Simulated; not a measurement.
# NiPt: one candidate structure, part 2 of 2

Aim: relax NiPt from this start, structure listed in a database for this formula (P4/mmm, No. 123), and see where it ends.

DFT PBE, scalar-relativistic, plane waves, PAW. The steps go on from the part before.

### Step 4. Variant: starting moments, xc_grid 3

input.yaml reads:

```yaml
crystal:
  lattice:
    - [2.7099397941, 0.0, 0.0]
    - [0.0, 2.7099397941, 0.0]
    - [0.0, 0.0, 3.57832]
  atoms:
    - { symbol: Ni, position: [0.5, 0.5, 0.5], spin: 0.2 }
    - { symbol: Pt, position: [0.0, 0.0, 0.0], spin: 0.2 }
basis:
  ecutwfc: 420
  xc_grid: 3
kpoints:
  mp_grid: { grid: [20, 20, 16] }
hamiltonian:
  xc: pbe
scf:
  occupations: { method: gaussian, width: 0.1 }
output:
  forces: true
  eigenvalues: true
  stress: true
magnetization:
  spin_polarized: true
relax:
  adjacent_minimum: "off"
  f_tol: 0.01
  max_steps: 80
  cell: { stress_tol: 0.05 }
```

Command:

```
$ dft run input.yaml --threads 1 --pin off --max-ram 2560MiB --backend cpu --events-out ev --progress --plain --runs-dir out
```

What it wrote:

```text
Warning: RAYON_NUM_THREADS=1 ignored (pool sized by the plan → 1); use --threads N
[... 9 set-up lines as earlier in the session ...]
Crystal: 2 atoms, lattice volume = 26.278 Å³
Basis set: ecut = 420 eV, 519 PW (Γ), exchange–correlation on 60×60×72 points (27 copies of the dense FFT grid, shifted against one another)
Bands: 23, of which v1, the nominal top of the filled ones, is band 18 counted from 1 (17 counted from 0)
[... 2 set-up lines as earlier in the session ...]
Magnetic group: BNS 123.339 (UNI 999), of the structure as read, at distance tolerance 3.0e-5 Å
k-points: 594 of 6400
[... 6 set-up lines as earlier in the session ...]
Starting moments: Σ|m| = 0.4 μB on 2 of 2 sites
[... 2 set-up lines as earlier in the session ...]
SCF iter   1: F=—  HF=-18361.715719 eV  |F-HF|=—  |Δ(HF+E_count)|=         —  Δρ=4.62e-2 (↑4.62e-2 ↓4.42e-2)  dr2=2.61e0  dr2_m=1.18e-2  M=0.369 μB ∫|m|=0.378 μB  β_m=0.30  ethr=3.10e-3  ⟨swp⟩=4.9  Hψ=101277  notcnv=0
Mixer restart at iter 1: flushing history
preconditioner: auto → none  [metal: Δε(μ)=0.001 eV  Ē_g=9.997 eV  σ=0.100 eV  W_gap=0.01  n_scr=6 (ndim 8)  ℏωp=32.4 eV  f_vac=0.000  D(μ)=4.03/eV (n_scr^D=66)  sad-step TF]
SCF iter   2: F=—  HF=-18362.185277 eV  |F-HF|=—  |Δ(HF+E_count)|=   4.70e-1  Δρ=3.72e-2 (↑3.72e-2 ↓3.40e-2)  dr2=1.76e0  dr2_m=7.21e-3  M=0.373 μB ∫|m|=0.386 μB  β_m=0.49  ethr=3.10e-3  ⟨swp⟩=2.0  Hψ=41787  notcnv=0  defer=445
SCF iter   3: F=—  HF=-18363.402986 eV  |F-HF|=—  |Δ(HF+E_count)|=    1.22e0  Δρ=6.91e-2 (↑5.64e-2 ↓6.91e-2)  dr2=2.90e0  dr2_m=1.07e-2  M=0.424 μB ∫|m|=0.445 μB  β_m=0.42  ethr=3.10e-3  ⟨swp⟩=3.6  Hψ=58370  notcnv=0  defer=443
SCF iter   4: F=—  HF=-18362.880943 eV  |F-HF|=—  |Δ(HF+E_count)|=   5.22e-1  Δρ=1.20e-2 (↑1.20e-2 ↓6.90e-3)  dr2=6.94e-2  dr2_m=2.61e-3  M=0.410 μB ∫|m|=0.435 μB  β_m=0.47  ethr=3.10e-3  ⟨swp⟩=2.2  Hψ=48675  notcnv=0  defer=510
SCF iter   5: F=—  HF=-18362.940250 eV  |F-HF|=—  |Δ(HF+E_count)|=         —  Δρ=4.22e-2 (↑4.22e-2 ↓3.96e-2)  dr2=1.92e-3  dr2_m=4.02e-1  M=0.932 μB ∫|m|=0.973 μB  β_m=0.47  ethr=1.93e-4  ⟨swp⟩=1.5  Hψ=37671  notcnv=0  defer=491
Mixer restart at iter 5: flushing history
SCF iter   6: F=—  HF=-18362.931673 eV  |F-HF|=—  |Δ(HF+E_count)|=   8.58e-3  Δρ=2.76e-2 (↑2.72e-2 ↓2.76e-2)  dr2=3.24e-4  dr2_m=1.81e-1  M=0.996 μB ∫|m|=1.051 μB  β_m=0.74  ethr=5.34e-6  ⟨swp⟩=2.0  Hψ=46697  notcnv=0  defer=500
SCF iter   7: F=—  HF=-18362.935335 eV  |F-HF|=—  |Δ(HF+E_count)|=   3.66e-3  Δρ=1.35e-2 (↑5.78e-3 ↓1.35e-2)  dr2=6.37e-2  dr2_m=3.98e-3  M=1.041 μB ∫|m|=1.129 μB  β_m=0.47  ethr=9.00e-7  ⟨swp⟩=2.7  Hψ=59863  notcnv=0  defer=510
SCF iter   8: F=—  HF=-18362.924070 eV  |F-HF|=—  |Δ(HF+E_count)|=   1.13e-2  Δρ=1.88e-3 (↑1.64e-3 ↓1.88e-3)  dr2=2.29e-4  dr2_m=6.96e-4  M=1.068 μB ∫|m|=1.157 μB  β_m=0.47  ethr=9.00e-7  ⟨swp⟩=2.9  Hψ=63071  notcnv=0  defer=495
SCF iter   9: F=—  HF=-18362.923973 eV  |F-HF|=—  |Δ(HF+E_count)|=   9.72e-5  Δρ=3.95e-4 (↑3.61e-4 ↓3.95e-4)  dr2=1.65e-5  dr2_m=2.40e-5  M=1.066 μB ∫|m|=1.155 μB  β_m=0.54  ethr=6.37e-7  ⟨swp⟩=2.2  Hψ=44657  notcnv=0  defer=495
SCF iter  10: F=—  HF=-18362.923973 eV  |F-HF|=—  |Δ(HF+E_count)|=   7.38e-7  Δρ=3.76e-4 (↑2.59e-4 ↓3.76e-4)  dr2=1.22e-5  dr2_m=2.21e-5  M=1.067 μB ∫|m|=1.157 μB  β_m=0.68  ethr=4.59e-8  ⟨swp⟩=2.0  Hψ=41010  notcnv=0  defer=495
SCF iter  11: F=—  HF=-18362.923984 eV  |F-HF|=—  |Δ(HF+E_count)|=   1.07e-5  Δρ=8.66e-5 (↑8.66e-5 ↓4.64e-5)  dr2=2.53e-6  dr2_m=3.35e-7  M=1.068 μB ∫|m|=1.160 μB  β_m=0.83  ethr=3.40e-8  ⟨swp⟩=2.0  Hψ=41490  notcnv=0  defer=495
SCF iter  12: F=—  HF=-18362.923985 eV  |F-HF|=—  |Δ(HF+E_count)|=   6.79e-7  Δρ=4.27e-5 (↑2.43e-5 ↓4.27e-5)  dr2=8.94e-8  dr2_m=2.64e-7  M=1.068 μB ∫|m|=1.160 μB  β_m=0.87  ethr=7.03e-9  ⟨swp⟩=2.1  Hψ=33742  notcnv=0  defer=495
SCF iter  13: F=—  HF=-18362.923985 eV  |F-HF|=—  |Δ(HF+E_count)|=   1.05e-8  Δρ=6.49e-6 (↑4.04e-6 ↓6.49e-6)  dr2=1.92e-9  dr2_m=6.42e-9  M=1.068 μB ∫|m|=1.160 μB  β_m=0.93  ethr=2.48e-10  ⟨swp⟩=2.0  Hψ=36313  notcnv=0  defer=495
SCF iter  14: F=-18362.923985 eV  HF=-18362.923985 eV  |F-HF|=2.80e-9  |Δ(HF+E_count)|=  3.27e-11  Δρ=2.77e-6 (↑6.50e-7 ↓2.77e-6)  dr2=3.06e-9  dr2_m=3.36e-10  M=1.068 μB ∫|m|=1.160 μB  ethr=5.33e-12  ⟨swp⟩=4.0  Hψ=89924  notcnv=0
SCF 1 converged in 14 iterations: F = -18362.923985 eV  dr2 = 3.06e-9
relax step   1: F+E_penalty+E_count = -18362.92398462 eV  Δ(F+E_penalty+E_count) = +0.000e0 eV  max|allowed force component| = 2.367e-29 eV/Å  Δτ_max = 0.0000 Å  P = +4.721 GPa  Ω = 26.278 Å³  (14 SCF iters, dr2 threshold 1.00e-7 eV, accepted)
Crystal: 2 atoms, lattice volume = 26.964 Å³
Basis set: ecut = 420 eV, 537 PW (Γ), exchange–correlation on 60×60×72 points (27 copies of the dense FFT grid, shifted against one another)
Initial density: handed on by an earlier stage of this run
Starting moments: Σ|m| = 0.4 μB on 2 of 2 sites; this step starts from the density that it was given
Initial wavefunctions: those handed on with the density
iter 1 solved again at ethr=1.65e-5 eV; its pass at ethr=3.10e-3 eV (dr2=5.95e-3 eV) is discarded
SCF iter   1: F=—  HF=-18362.931679 eV  |F-HF|=—  |Δ(HF+E_count)|=         —  Δρ=2.78e-3 (↑2.45e-3 ↓2.78e-3)  dr2=6.17e-3  dr2_m=8.94e-4  M=1.095 μB ∫|m|=1.193 μB  β_m=0.30  ethr=1.65e-5  ⟨swp⟩=1.0  Hψ=135586  notcnv=0
preconditioner: auto → none  [metal: Δε(μ)=0.002 eV  Ē_g=10.118 eV  σ=0.100 eV  W_gap=0.01  n_scr=6 (ndim 8)  ℏωp=32.0 eV  f_vac=0.000  D(μ)=2.88/eV (n_scr^D=36)]
SCF iter   2: F=—  HF=-18362.931293 eV  |F-HF|=—  |Δ(HF+E_count)|=   3.86e-4  Δρ=1.77e-3 (↑1.77e-3 ↓1.39e-3)  dr2=1.29e-3  dr2_m=6.10e-5  M=1.087 μB ∫|m|=1.185 μB  β_m=0.30  ethr=1.65e-5  ⟨swp⟩=2.1  Hψ=37178  notcnv=0
SCF iter   3: F=—  HF=-18362.930937 eV  |F-HF|=—  |Δ(HF+E_count)|=   3.56e-4  Δρ=1.89e-3 (↑5.45e-4 ↓1.89e-3)  dr2=8.39e-4  dr2_m=2.73e-4  M=1.094 μB ∫|m|=1.192 μB  β_m=0.28  ethr=3.59e-6  ⟨swp⟩=2.1  Hψ=35162  notcnv=0
SCF iter   4: F=—  HF=-18362.931138 eV  |F-HF|=—  |Δ(HF+E_count)|=   2.01e-4  Δρ=7.43e-4 (↑5.15e-4 ↓7.43e-4)  dr2=5.38e-5  dr2_m=7.67e-5  M=1.092 μB ∫|m|=1.190 μB  β_m=0.53  ethr=2.33e-6  ⟨swp⟩=2.0  Hψ=31522  notcnv=0
SCF iter   5: F=—  HF=-18362.931350 eV  |F-HF|=—  |Δ(HF+E_count)|=   2.12e-4  Δρ=3.43e-4 (↑1.00e-4 ↓3.43e-4)  dr2=1.59e-5  dr2_m=9.45e-6  M=1.094 μB ∫|m|=1.192 μB  β_m=0.71  ethr=1.49e-7  ⟨swp⟩=2.0  Hψ=47571  notcnv=0
SCF iter   6: F=—  HF=-18362.931352 eV  |F-HF|=—  |Δ(HF+E_count)|=   1.24e-6  Δρ=1.49e-4 (↑3.12e-5 ↓1.49e-4)  dr2=5.05e-6  dr2_m=1.66e-6  M=1.095 μB ∫|m|=1.193 μB  β_m=0.72  ethr=4.41e-8  ⟨swp⟩=2.1  Hψ=37651  notcnv=0
SCF iter   7: F=—  HF=-18362.931351 eV  |F-HF|=—  |Δ(HF+E_count)|=   2.52e-7  Δρ=3.25e-5 (↑1.22e-5 ↓3.25e-5)  dr2=4.59e-7  dr2_m=6.44e-8  M=1.095 μB ∫|m|=1.193 μB  β_m=0.86  ethr=1.40e-8  ⟨swp⟩=1.6  Hψ=30273  notcnv=0
SCF iter   8: F=—  HF=-18362.931351 eV  |F-HF|=—  |Δ(HF+E_count)|=   1.25e-7  Δρ=5.26e-6 (↑3.94e-6 ↓5.26e-6)  dr2=1.56e-8  dr2_m=2.83e-10  M=1.094 μB ∫|m|=1.193 μB  β_m=0.87  ethr=1.28e-9  ⟨swp⟩=2.2  Hψ=36696  notcnv=0
SCF iter   9: F=-18362.931351 eV  HF=-18362.931352 eV  |F-HF|=2.20e-8  |Δ(HF+E_count)|=   8.87e-9  Δρ=7.79e-6 (↑2.80e-6 ↓7.79e-6)  dr2=2.33e-8  dr2_m=1.61e-9  M=1.094 μB ∫|m|=1.193 μB  ethr=4.32e-11  ⟨swp⟩=1.9  Hψ=85370  notcnv=0
the search or the solves at the SCF's close seem to have found levels that the self-consistency loop had missed (the run counts 2). By its estimate they hold under 1e-12 electrons; where the run keeps them, the occupations were computed again with them
SCF 2 converged in 9 iterations: F = -18362.931351 eV  dr2 = 2.33e-8
relax step   2: F+E_penalty+E_count = -18362.93135149 eV  Δ(F+E_penalty+E_count) = -7.367e-3 eV  max|allowed force component| = 9.861e-30 eV/Å  Δτ_max = 0.0000 Å  P = -1.105 GPa  Ω = 26.964 Å³  energy of the carried Pulay correction = -3.154e-4 eV  (9 SCF iters, dr2 threshold 2.00e-7 eV, accepted)
Crystal: 2 atoms, lattice volume = 26.839 Å³
iter 1 solved again at ethr=3.77e-7 eV; its pass at ethr=3.10e-3 eV (dr2=1.36e-4 eV) is discarded
SCF iter   1: F=—  HF=-18362.932103 eV  |F-HF|=—  |Δ(HF+E_count)|=         —  Δρ=4.36e-4 (↑4.36e-4 ↓4.34e-4)  dr2=1.11e-4  dr2_m=8.77e-6  M=1.092 μB ∫|m|=1.189 μB  β_m=0.65  ethr=3.77e-7  ⟨swp⟩=2.9  Hψ=137042  notcnv=0
preconditioner: auto → none  [metal: Δε(μ)=0.002 eV  Ē_g=10.143 eV  σ=0.100 eV  W_gap=0.01  n_scr=2 (ndim 8)  ℏωp=32.1 eV  f_vac=0.000  D(μ)=2.87/eV (n_scr^D=36)]
SCF iter   2: F=—  HF=-18362.932105 eV  |F-HF|=—  |Δ(HF+E_count)|=   1.83e-6  Δρ=4.75e-4 (↑3.71e-4 ↓4.75e-4)  dr2=1.05e-4  dr2_m=1.87e-6  M=1.091 μB ∫|m|=1.189 μB  β_m=0.36  ethr=3.07e-7  ⟨swp⟩=2.0  Hψ=46486  notcnv=0
SCF iter   3: F=—  HF=-18362.932084 eV  |F-HF|=—  |Δ(HF+E_count)|=   2.17e-5  Δρ=1.43e-4 (↑1.38e-4 ↓1.43e-4)  dr2=4.18e-6  dr2_m=1.99e-6  M=1.091 μB ∫|m|=1.189 μB  β_m=0.39  ethr=2.93e-7  ⟨swp⟩=2.2  Hψ=39902  notcnv=0
SCF iter   4: F=—  HF=-18362.932092 eV  |F-HF|=—  |Δ(HF+E_count)|=   8.28e-6  Δρ=1.06e-4 (↑5.12e-5 ↓1.06e-4)  dr2=1.65e-6  dr2_m=1.02e-6  M=1.091 μB ∫|m|=1.189 μB  β_m=0.48  ethr=1.16e-8  ⟨swp⟩=2.6  Hψ=45193  notcnv=0
SCF iter   5: F=—  HF=-18362.932102 eV  |F-HF|=—  |Δ(HF+E_count)|=   1.03e-5  Δρ=8.93e-5 (↑2.00e-5 ↓8.93e-5)  dr2=1.16e-6  dr2_m=6.57e-7  M=1.091 μB ∫|m|=1.188 μB  β_m=0.41  ethr=4.57e-9  ⟨swp⟩=2.2  Hψ=43560  notcnv=0
SCF iter   6: F=—  HF=-18362.932107 eV  |F-HF|=—  |Δ(HF+E_count)|=   4.82e-6  Δρ=3.03e-5 (↑3.03e-5 ↓2.74e-5)  dr2=2.46e-8  dr2_m=1.98e-7  M=1.090 μB ∫|m|=1.188 μB  β_m=0.76  ethr=3.22e-9  ⟨swp⟩=2.0  Hψ=46796  notcnv=0
SCF iter   7: F=—  HF=-18362.932108 eV  |F-HF|=—  |Δ(HF+E_count)|=   9.03e-7  Δρ=1.01e-5 (↑8.46e-6 ↓1.01e-5)  dr2=5.21e-8  dr2_m=1.71e-9  M=1.090 μB ∫|m|=1.187 μB  β_m=0.83  ethr=6.82e-11  ⟨swp⟩=3.0  Hψ=53887  notcnv=0
SCF iter   8: F=-18362.932108 eV  HF=-18362.932108 eV  |F-HF|=1.21e-8  |Δ(HF+E_count)|=   9.84e-8  Δρ=5.99e-6 (↑3.07e-6 ↓5.99e-6)  dr2=1.58e-8  dr2_m=7.72e-10  M=1.090 μB ∫|m|=1.187 μB  ethr=6.82e-11  ⟨swp⟩=1.7  Hψ=84389  notcnv=0
SCF 3 converged in 8 iterations: F = -18362.932108 eV  dr2 = 1.58e-8
relax step   3: F+E_penalty+E_count = -18362.93210790 eV  Δ(F+E_penalty+E_count) = -7.564e-4 eV  max|allowed force component| = 3.747e-30 eV/Å  Δτ_max = 0.0000 Å  P = -0.069 GPa  Ω = 26.839 Å³  energy of the carried Pulay correction = -2.563e-4 eV  (8 SCF iters, dr2 threshold 2.00e-7 eV, accepted)
[... 11 lines left out ...]
relax step   4: F+E_penalty+E_count = -18362.93217749 eV  Δ(F+E_penalty+E_count) = -6.959e-5 eV  max|allowed force component| = 1.972e-31 eV/Å  Δτ_max = 0.0000 Å  P = +0.050 GPa  Ω = 26.828 Å³  energy of the carried Pulay correction = -2.496e-4 eV  (6 SCF iters, dr2 threshold 9.53e-8 eV, accepted)
[... 10 lines left out ...]
relax step   5: F+E_penalty+E_count = -18362.93217937 eV  Δ(F+E_penalty+E_count) = -1.879e-6 eV  max|allowed force component| = 3.550e-30 eV/Å  Δτ_max = 0.0000 Å  P = +0.001 GPa  Ω = 26.835 Å³  energy of the carried Pulay correction = -2.525e-4 eV  (6 SCF iters, dr2 threshold 2.89e-8 eV, accepted)
Basis set: ecut = 420 eV, 537 PW (Γ), exchange–correlation on 60×60×75 points (27 copies of the dense FFT grid, shifted against one another)
Initial wavefunctions: pseudopotential atomic-orbital guess (no wavefunctions were taken with the density)
iter 1 solved again at ethr=2.28e-8 eV; its pass at ethr=3.10e-3 eV (dr2=8.19e-6 eV) is discarded
SCF iter   1: F=—  HF=-18362.932050 eV  |F-HF|=—  |Δ(HF+E_count)|=         —  Δρ=3.71e-4 (↑3.26e-4 ↓3.71e-4)  dr2=3.25e-6  dr2_m=1.16e-6  M=1.090 μB ∫|m|=1.187 μB  β_m=0.65  ethr=2.28e-8  ⟨swp⟩=3.1  Hψ=186348  notcnv=0
preconditioner: auto → none  [metal: Δε(μ)=0.003 eV  Ē_g=10.146 eV  σ=0.100 eV  W_gap=0.01  n_scr=2 (ndim 8)  ℏωp=32.1 eV  f_vac=0.000  D(μ)=2.89/eV (n_scr^D=36)]
SCF iter   2: F=—  HF=-18362.932356 eV  |F-HF|=—  |Δ(HF+E_count)|=   3.06e-4  Δρ=1.31e-4 (↑1.16e-4 ↓1.31e-4)  dr2=8.39e-7  dr2_m=1.34e-7  M=1.090 μB ∫|m|=1.187 μB  β_m=0.55  ethr=9.04e-9  ⟨swp⟩=2.4  Hψ=36250  notcnv=0
SCF iter   3: F=—  HF=-18362.932389 eV  |F-HF|=—  |Δ(HF+E_count)|=   3.34e-5  Δρ=6.79e-5 (↑6.17e-5 ↓6.79e-5)  dr2=6.86e-7  dr2_m=3.02e-8  M=1.090 μB ∫|m|=1.187 μB  β_m=0.48  ethr=2.33e-9  ⟨swp⟩=2.0  Hψ=46549  notcnv=0
SCF iter   4: F=—  HF=-18362.932398 eV  |F-HF|=—  |Δ(HF+E_count)|=   9.02e-6  Δρ=1.61e-5 (↑7.62e-6 ↓1.61e-5)  dr2=5.64e-8  dr2_m=8.97e-9  M=1.090 μB ∫|m|=1.187 μB  β_m=0.46  ethr=1.91e-9  ⟨swp⟩=2.1  Hψ=36695  notcnv=0
SCF iter   5: F=—  HF=-18362.932399 eV  |F-HF|=—  |Δ(HF+E_count)|=   1.52e-7  Δρ=8.86e-6 (↑3.76e-6 ↓8.86e-6)  dr2=1.14e-8  dr2_m=5.93e-9  M=1.090 μB ∫|m|=1.187 μB  β_m=0.73  ethr=1.57e-10  ⟨swp⟩=2.0  Hψ=32849  notcnv=0
SCF iter   6: F=—  HF=-18362.932399 eV  |F-HF|=—  |Δ(HF+E_count)|=   6.71e-8  Δρ=2.81e-6 (↑1.84e-6 ↓2.81e-6)  dr2=3.80e-10  dr2_m=1.28e-9  M=1.090 μB ∫|m|=1.187 μB  β_m=0.87  ethr=3.17e-11  ⟨swp⟩=2.0  Hψ=43095  notcnv=0
SCF iter   7: F=—  HF=-18362.932403 eV  |F-HF|=—  |Δ(HF+E_count)|=   4.52e-6  Δρ=1.29e-6 (↑5.04e-7 ↓1.29e-6)  dr2=4.80e-10  dr2_m=1.01e-10  M=1.090 μB ∫|m|=1.187 μB  β_m=0.84  ethr=1.06e-12  ⟨swp⟩=3.0  Hψ=59453  notcnv=0
SCF iter   8: F=—  HF=-18362.932403 eV  |F-HF|=—  |Δ(HF+E_count)|=   1.18e-9  Δρ=7.01e-7 (↑2.05e-7 ↓7.01e-7)  dr2=1.61e-10  dr2_m=2.71e-11  M=1.090 μB ∫|m|=1.187 μB  β_m=0.92  ethr=1.06e-12  ⟨swp⟩=2.0  Hψ=39174  notcnv=0
SCF iter   9: F=—  HF=-18362.932403 eV  |F-HF|=—  |Δ(HF+E_count)|=  3.67e-10  Δρ=1.23e-7 (↑4.08e-8 ↓1.23e-7)  dr2=4.63e-12  dr2_m=1.11e-12  M=1.090 μB ∫|m|=1.187 μB  β_m=0.88  ethr=1.00e-12  ⟨swp⟩=2.0  Hψ=39215  notcnv=0
SCF iter  10: F=-18362.932403 eV  HF=-18362.932403 eV  |F-HF|=0.00e0  |Δ(HF+E_count)|=  7.28e-12  Δρ=2.99e-8 (↑8.39e-9 ↓2.99e-8)  dr2=1.93e-13  dr2_m=6.64e-14  M=1.090 μB ∫|m|=1.187 μB  ethr=1.00e-12  ⟨swp⟩=4.0  Hψ=111795  notcnv=0
SCF 6 converged in 10 iterations: F = -18362.932403 eV  dr2 = 1.93e-13
relax step   6: F+E_penalty+E_count = -18362.93240324 eV  Δ(F+E_penalty+E_count) = -2.239e-4 eV  max|allowed force component| = 3.550e-30 eV/Å  Δτ_max = 0.0000 Å  P = -0.012 GPa  Ω = 26.835 Å³  stress off target by 1.19e-2 GPa  SCF on the basis re-selected at this cell (its energy is not comparable with the rows above)  (10 SCF iters)
basis re-selected at this cell: Δ(F+E_penalty+E_count) = -2.239e-4 eV, ΔP = -0.012 GPa vs the last step (what re-selecting the basis moved, of the pressure what is left beyond the Pulay correction that the steps carried, after the strain that the cell walked since its last selection, with what the two solves' SCF thresholds leave and, on support functions, any second-order correction that the steps lacked; it is no measure of the basis error at this ecutwfc). The dense FFT grid was sized anew with the basis: this SCF ran on 20×20×25 points, the steps before it on 20×20×24, so part of this shift can come from that change (see relax.cell in the input reference). This SCF's stress stands 1.19e-2 GPa from its target on what of the cell is left free (relax.cell.stress_tol is 5.00e-2 GPa) and its largest allowed force component is 3.55e-30 eV/Å (relax.f_tol is 1.00e-2 eV/Å): within both
SCF converged after 10 iterations
Magnetization: 1.0898 μB (18.5449 up, 17.4551 down)
Absolute magnetization: 1.1880 μB (∫|ρ↑−ρ↓|, with the PAW one-centre terms)
Spin contamination: 0.0125 ħ² per cell (⟨S²⟩ above its minimum at these occupations)
Per-site moments (μB) at R_I (Å): [(0.7707491137778828, 1.090391425334311), (0.35883436534680296, 1.090391425334311)]
Free energy (F): -18362.932403 eV
Harris-Foulkes:  -18362.932403 eV  (|F-HF|=0.00e0)
Internal energy: -18362.917961 eV  (E = F + TS)
E sigma→0 (E₀):  -18362.925182 eV
Entropy (-TS):   -0.014442 eV (-7.221 meV/atom)
Fermi energy:    20.325910 eV
--- Per-component energies (eV) ---
  E_band       = -424.951827
  E_kinetic    = 918.841864
  E_local      = -5081.498778  (includes V_loc(G=0)·N_el)
  E_nonlocal   = 837.763115
  E_hartree    = 2064.553460
  E_xc         = -346.258718
  E_vxc        = -411.750921  (∫ρ·V_xc dr)
  E_paw        = -11085.680386  (= ΣΔE_a)
  E_vpaw       = -817.414724  (= ΣTr[D̂ρ^β])
  E_aug_tail   = 0.000678  (compensation charges beyond the density's cutoff)
  E_ewald      = -5670.639195
  E_smearing   = -0.014442  (= −TS)
  E_closure    = 0.000000  (closes the sum)
  Σ components = -18362.932403   (vs F -18362.932403, Δ=0.00e0)
--- Forces (eV/Å), atoms counted from 1 ---
  atom   1  Ni     0.00000000     0.00000000     0.00000000
  atom   2  Pt     0.00000000    -0.00000000     0.00000000
  max |Σ_I F_I| component: 6.31e-30 eV/Å
--- Stress (GPa, compression-positive) ---
       -0.011863       0.000000       0.000000
        0.000000      -0.011863       0.000000
        0.000000       0.000000      -0.011504
  P = ⅓ Tr σ = -0.0117 GPa (-0.117 kbar)
--- Band table (eV; the first three rows and the last of 1188) ---
  k-point 0 ↑: bands = ["-83.2117", "-78.2001", "-43.6669", "-43.5463", "-43.5463", "-32.3918", "-32.3177", "-32.3177", "10.7950", "14.3692", "14.4240", "17.2777", "17.2777", "18.1084", "18.6886", "19.1956", "20.0773", "20.1625", "20.1625", "23.1829", "30.6990", "32.0095", "32.0095"]
  k-point 1 ↑: bands = ["-83.2117", "-78.2001", "-43.6669", "-43.5463", "-43.5463", "-32.3922", "-32.3177", "-32.3177", "10.8463", "14.3822", "14.4438", "17.2953", "17.2953", "18.0882", "18.6990", "19.1758", "20.0652", "20.1163", "20.1163", "22.9090", "31.0375", "32.1163", "32.1163"]
  k-point 2 ↑: bands = ["-83.2117", "-78.2001", "-43.6669", "-43.5463", "-43.5463", "-32.3936", "-32.3177", "-32.3177", "10.9980", "14.4197", "14.5005", "17.3478", "17.3478", "18.0300", "18.7297", "19.1177", "19.9835", "19.9835", "20.0299", "22.2119", "31.9239", "32.4299", "32.4299"]
  k-point 593 ↓: bands = ["-82.2535", "-77.9569", "-42.6946", "-42.6766", "-42.6766", "-32.3376", "-32.3376", "-32.0720", "14.5084", "15.7260", "15.7260", "17.7163", "18.2642", "18.2642", "19.1520", "19.4440", "20.3195", "21.3612", "27.5923", "27.6163", "27.6163", "29.0232", "29.3186"]
--- Relaxed structure (5 steps of the walk, 5 accepted, 1 SCFs on fresh bases) ---
  F+E_penalty+E_count = -18362.93240324 eV   max|allowed force component| = 3.550e-30 eV/Å   (the final SCF, on the basis selected at the relaxed cell)
  cell:  # Å, volume = 26.8347 Å³
    - [2.720342573467399, 2.221803701975306e-34, 0.0]
    - [2.221803701975306e-34, 2.720342573467399, 0.0]
    - [0.0, 0.0, 3.6261769200777705]
  atoms:
    - { symbol: Ni, position: [0.5, 0.5, 0.5] }
    - { symbol: Pt, position: [0.0, 1.179858180317432e-36, 0.0] }
```

Run time: 2.5 min. Hardware: 1 thread of Intel Xeon 6975P-C (Granite Rapids), shared host; peak memory 0.86 GiB.

| run | ending | energy change | pressure (GPa) | gap (eV) | abs. moment (μB) | force (eV/Å) | cycles | time |
| --- | --- | --- | --- | --- | --- | --- | --- | --- |
| step 3 | converged | 0 | 0.0 | 0.00 | 1.19 | 0.00 | - | 2.4 min |
| variant | converged | 0.0 meV/atom | 0.0 | 0.00 | 1.19 | 0.00 | - | 2.5 min |

Changing the spin start and numerical grids hardly moves the energy: 0.0 meV/atom.

### Step 5. Results

The summary covers parts 1 to 2. Changes of volume or cell count from the first structure of part 1.

Formation energies count from the elements, computed with the same settings in runs not shown here.

| quantity | value |
| --- | --- |
| cell | a = 2.720 Å, b = 2.720 Å, c = 3.626 Å, α = 90.00°, β = 90.00°, γ = 90.00° |
| space group | P4/mmm (No. 123) |
| volume | 13.42 Å³/atom |
| gap on the mesh | none (metal) |
| formation energy from the elements | -0.093 eV/atom |
| largest moment | 0.77 μB |

The space group stayed P4/mmm, and from the first guess the volume went from 13.14 to 13.42 Å³/atom. With -0.09 eV/atom it lies under the elements, which doesn't yet make it stable against other compounds of them. The runs treat Pt without spin-orbit coupling.
